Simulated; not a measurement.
# GaH3 (triplet): one geometry, many settings at distance Ga1–H2 = 3.468 Å, part 2 of 2

Gaussian basis; the settings change from run to run.

## (7) HF/cc-pVDZ

in.yaml

```yaml
crystal:
  periodic: [false, false, false]
  atoms:
    - {symbol: Ga, position_ang: [0.000000, 0.052508, -0.037533]}
    - {symbol: H, position_ang: [0.000000, -3.241441, -1.122393]}
    - {symbol: H, position_ang: [0.405418, -0.195376, 1.859343]}
    - {symbol: H, position_ang: [-0.405418, -0.195376, 1.859343]}
basis:
  gaussian: {orbitals: cc-pVDZ, fitting: {mean_field: def2-universal-jkfit}, point_charges: [{charge: -0.50, position_ang: [4.899, -0.285, -0.005]}]}
magnetization: {spin_polarized: true, initial_magnetization: 2}
hamiltonian: {xc: hf}
output: {orbitals: {seedname: orbitals}}
```

Started as:

```sh
dft run in.yaml --threads 1 --pin off --events-out ev --progress --plain --max-ram 2393MiB
```

Log:

```text
Functional definition: HF
  name "HF"
  cite "Fock, Z. Phys. 61, 126 (1930) doi:10.1007/BF01340294"
  parent pbe
  exchange = exact_x
  correlation = 0
320 factors; integrals over basis functions are off by at most 6.5e-1 eV
mean field evaluation 1: about -52375.5370 eV, gradient 6.4e0 eV
mean field evaluation 2: about -52376.1866 eV, gradient 2.6e0 eV
mean field evaluation 4: about -52376.3377 eV, gradient 3.0e-1 eV
mean field evaluation 8: about -52376.3421 eV, gradient 2.7e-5 eV
mean field evaluation 16: about -52376.2894 eV, gradient 3.9e-1 eV
mean field evaluation 32: about -52375.9323 eV, gradient 3.3e-1 eV
mean field evaluation 64: about -52361.9304 eV, gradient 6.5e0 eV
mean field -52376.34214304 eV, -1924.7950717970 hartree, gradient 1.2e-5 eV, S^2 2.018195; 2 other end points of the search recorded, 0 dependent functions left out
reference -52376.34214304 eV, -1924.7950717970 hartree; 18, 16 occupied and 24, 26 virtual orbitals, 320 factors
Total energy: -52376.34214304 eV, -1924.7950717970 hartree
```

It took 0.57 s on 1 thread of Arm Neoverse V2, shared host.

From the report: ⟨S²⟩ of the determinant 2.018 (pure triplet: 2.00).

## (8) CCSD(T) on UHF/cc-pVDZ

in.yaml

```yaml
crystal:
  periodic: [false, false, false]
  atoms:
    - {symbol: Ga, position_ang: [0.000000, 0.052508, -0.037533]}
    - {symbol: H, position_ang: [0.000000, -3.241441, -1.122393]}
    - {symbol: H, position_ang: [0.405418, -0.195376, 1.859343]}
    - {symbol: H, position_ang: [-0.405418, -0.195376, 1.859343]}
basis:
  gaussian: {orbitals: cc-pVDZ}
magnetization: {spin_polarized: true, initial_magnetization: 2}
correlation: {method: ccsd_t, electrons: all}
```

Launched as before.

Log:

```text
Functional definition: HF
  name "HF"
  cite "Fock, Z. Phys. 61, 126 (1930) doi:10.1007/BF01340294"
  parent pbe
  exchange = exact_x
  correlation = 0
453 factors; integrals over basis functions are off by at most 9.9e-4 eV
mean field evaluation 1: about -52375.5948 eV, gradient 6.4e0 eV
mean field evaluation 2: about -52375.6071 eV, gradient 6.4e0 eV
mean field evaluation 4: about -52376.3838 eV, gradient 5.9e-1 eV
mean field evaluation 8: about -52376.3985 eV, gradient 6.0e-3 eV
mean field evaluation 16: about -52376.3864 eV, gradient 2.8e-1 eV
mean field evaluation 32: about -52372.9484 eV, gradient 7.8e0 eV
mean field evaluation 64: about -52376.3381 eV, gradient 1.0e0 eV
mean field evaluation 96: about -52365.3243 eV, gradient 1.4e1 eV
mean field evaluation 128: about -52375.8738 eV, gradient 9.2e-4 eV
mean field evaluation 160: about -52372.0448 eV, gradient 9.3e-4 eV
mean field evaluation 192: about -52373.8310 eV, gradient 2.9e-4 eV
mean field evaluation 224: about -52362.6899 eV, gradient 7.2e0 eV
mean field evaluation 256: about -52373.8291 eV, gradient 2.2e-1 eV
mean field -52376.39851105 eV, -1924.7971432829 hartree, gradient 2.1e-6 eV, S^2 2.017917; 12 other end points of the search recorded, 0 dependent functions left out
determinant -52376.39851105 eV, -1924.7971432829 hartree, with singles and doubles -52379.38593000 eV, -1924.9069289044 hartree
determinant -52375.87380704 eV, -1924.7778607662 hartree, with singles and doubles -52378.83581606 eV, -1924.8867125903 hartree
determinant -52374.25911554 eV, -1924.7185219482 hartree, with singles and doubles -52376.40182159 eV, -1924.7972649431 hartree
determinant -52373.83100324 eV, -1924.7027891114 hartree, with singles and doubles -52376.95175363 eV, -1924.8174745731 hartree
reference -52376.39851105 eV, -1924.7971432829 hartree; 18, 16 occupied and 24, 26 virtual orbitals, 453 factors
second order -2.36917463 eV of doubles, -0.00000000 eV of singles
cycle   1  -2.98722999 eV  change    1.9e-4 eV  update   6.7e-4
cycle   2  -2.98709253 eV  change    1.4e-4 eV  update   5.1e-4
cycle   3  -2.98708669 eV  change    5.8e-6 eV  update   3.0e-4
cycle   4  -2.98718846 eV  change   -1.0e-4 eV  update   2.0e-4
cycle   5  -2.98729661 eV  change   -1.1e-4 eV  update   9.5e-5
cycle   6  -2.98730749 eV  change   -1.1e-5 eV  update   5.2e-5
cycle   7  -2.98726329 eV  change    4.4e-5 eV  update   2.1e-5
cycle   8  -2.98724873 eV  change    1.5e-5 eV  update   9.1e-6
perturbative correction -0.08958299 eV, -0.0032921141 hartree
Total energy: -52379.47534276 eV, -1924.9102147630 hartree
```

Wall time 6.5 s (1 thread of Arm Neoverse V2, shared host).

From the report: ⟨S²⟩ of the determinant 2.018 (pure triplet: 2.00); correlation -3.0768 eV; T1 0.008; largest double amplitude 0.08.

## (9) NEVPT2(4,8)/cc-pVDZ

Edit in.yaml of step 8 so:

```diff
@@ -9,3 +9,4 @@
   gaussian: {orbitals: cc-pVDZ}
-magnetization: {spin_polarized: true, initial_magnetization: 2}
-correlation: {method: ccsd_t, electrons: all}
+magnetization: {spin_polarized: false, initial_magnetization: 2}
+correlation: {method: sc_nevpt2, electrons: outside_noble_gas, active_space: {window: {electrons: 4, orbitals: 8}}}
+accuracy: high
```

The command is unchanged.

Log:

```text
Functional definition: HF
  name "HF"
  cite "Fock, Z. Phys. 61, 126 (1930) doi:10.1007/BF01340294"
  parent pbe
  exchange = exact_x
  correlation = 0
835 factors; integrals over basis functions are off by at most 4.5e-9 eV
mean field evaluation 1: about -52375.5425 eV, gradient 7.5e0 eV
mean field evaluation 2: about -52375.5559 eV, gradient 7.5e0 eV
mean field evaluation 4: about -52376.2789 eV, gradient 1.6e0 eV
mean field evaluation 8: about -52376.3177 eV, gradient 1.8e-3 eV
mean field evaluation 16: about -52375.5815 eV, gradient 3.4e0 eV
mean field evaluation 32: about -52376.2784 eV, gradient 1.6e0 eV
mean field -52376.31771906 eV, -1924.7941742320 hartree, gradient 1.5e-8 eV, S^2 2.000000; 6 other end points of the search recorded, 0 dependent functions left out
reference -52376.31771906 eV, -1924.7941742320 hartree; 18, 16 occupied and 24, 26 virtual orbitals, 835 factors
state -52377.38070158 eV, -1924.8332381192 hartree
state -52377.38070158 eV, -1924.8332381192 hartree; corrected -52378.40471065 eV, -1924.8708697584 hartree
Total energy: -52378.40471065 eV, -1924.8708697584 hartree
```

Run time: 7 s. Hardware: 1 thread of Arm Neoverse V2, shared host.

From the report: 390 determinants; active occupations 1.91, 1.00, 0.99, 0.05, 0.02, 0.01, 0.01, 0.01.

## (10) MRCISD+Q(relaxed)(4,7)/cc-pVDZ

Edit in.yaml of step 9 so:

```diff
@@ -10,3 +10,2 @@
 magnetization: {spin_polarized: false, initial_magnetization: 2}
-correlation: {method: sc_nevpt2, electrons: outside_noble_gas, active_space: {window: {electrons: 4, orbitals: 8}}}
-accuracy: high
+correlation: {method: fic_mrcisd_q_relaxed, electrons: outside_noble_gas, active_space: {window: {electrons: 4, orbitals: 7}}}
```

Launched as before.

Log:

```text
Functional definition: HF
  name "HF"
  cite "Fock, Z. Phys. 61, 126 (1930) doi:10.1007/BF01340294"
  parent pbe
  exchange = exact_x
  correlation = 0
453 factors; integrals over basis functions are off by at most 9.9e-4 eV
mean field evaluation 1: about -52375.5446 eV, gradient 7.5e0 eV
mean field evaluation 2: about -52375.5561 eV, gradient 7.5e0 eV
mean field evaluation 4: about -52376.2791 eV, gradient 1.6e0 eV
mean field evaluation 8: about -52376.3176 eV, gradient 2.0e-3 eV
mean field evaluation 16: about -52375.7841 eV, gradient 1.4e-1 eV
mean field evaluation 32: about -52376.0382 eV, gradient 1.3e0 eV
mean field -52376.31765293 eV, -1924.7941718019 hartree, gradient 1.1e-6 eV, S^2 2.000000; 6 other end points of the search recorded, 0 dependent functions left out
reference -52376.31765293 eV, -1924.7941718019 hartree; 18, 16 occupied and 24, 26 virtual orbitals, 453 factors
state -52377.24679730 eV, -1924.8283172278 hartree
contracted CI cycle   1: correlation 0.00000000 eV, 0.0000000000 hartree, residual 9.08e0 eV
contracted CI cycle   2: correlation -1.42945759 eV, -0.0525315976 hartree, residual 1.61e0 eV
contracted CI cycle   3: correlation -1.48162525 eV, -0.0544487235 hartree, residual 4.31e-1 eV
contracted CI cycle   4: correlation -1.48604520 eV, -0.0546111537 hartree, residual 1.57e-1 eV
contracted CI cycle   5: correlation -1.48665345 eV, -0.0546335065 hartree, residual 5.41e-2 eV
contracted CI cycle   6: correlation -1.48672854 eV, -0.0546362661 hartree, residual 2.16e-2 eV
contracted CI cycle   7: correlation -1.48674279 eV, -0.0546367896 hartree, residual 9.60e-3 eV
contracted CI cycle   8: correlation -1.48674551 eV, -0.0546368899 hartree, residual 3.85e-3 eV
contracted CI cycle   9: correlation -1.48674594 eV, -0.0546369055 hartree, residual 1.42e-3 eV
contracted CI cycle  10: correlation -1.48674601 eV, -0.0546369081 hartree, residual 6.04e-4 eV
state -52377.24679730 eV, -1924.8283172278 hartree; corrected -52378.78757142 eV, -1924.8849396321 hartree
Total energy: -52378.78757142 eV, -1924.8849396321 hartree
```

Run time: 2.3 s. Hardware: 1 thread of Arm Neoverse V2, shared host.

From the report: 220 determinants; active occupations 1.92, 1.00, 1.00, 0.04, 0.03, 0.01, 0.01.

## (11) The runs in one table

Where basis and cores are those of an earlier FCI/cc-pVDZ run (-52378.7689 eV), and the state is the same kind, the miss against it is given.

```csv
level,correlated,functions,energy (eV),from FCI (meV),time
MP2 on ROHF/cc-pVDZ,valence,42,-52378.5751,,0.6 s
MP2 on ROHF/def2-SVP,outside noble gas,47,-52372.1842,,1.4 s
"MRCISD+Q(4,5)/6-31G",outside noble gas,35,-52369.6698,,1.6 s
HF/cc-pVDZ,,42,-52376.3986,2370.4,1.5 s
CCSD on UHF/6-31G,all,35,-52374.8691,,4.6 s
HF/cc-pVDZ (beside a point charge),,42,-52376.3421,,0.57 s
CCSD(T) on UHF/cc-pVDZ,all,42,-52379.4753,,6.5 s
"NEVPT2(4,8)/cc-pVDZ",outside noble gas,42,-52378.4047,364.2,7 s
"MRCISD+Q(relaxed)(4,7)/cc-pVDZ",outside noble gas,42,-52378.7876,-18.6,2.3 s
```

## (12) Results

The summary covers parts 1 to 2.

| quantity | value |
| --- | --- |
| runs | 9 |
| quickest | HF/cc-pVDZ (beside a point charge), 0.57 s |
| slowest | NEVPT2(4,8)/cc-pVDZ, 7 s |

Total energies in different bases, with other cores or another treatment of relativity can't be set against each other. NEVPT2(4,8)/cc-pVDZ took 12 times as long as HF/cc-pVDZ (beside a point charge); the jobs differ in more than the method. Among the correlated runs with a miss given, it spans -19 to +364 meV. Hartree-Fock, CASSCF and CASCI lack dynamic correlation by design.
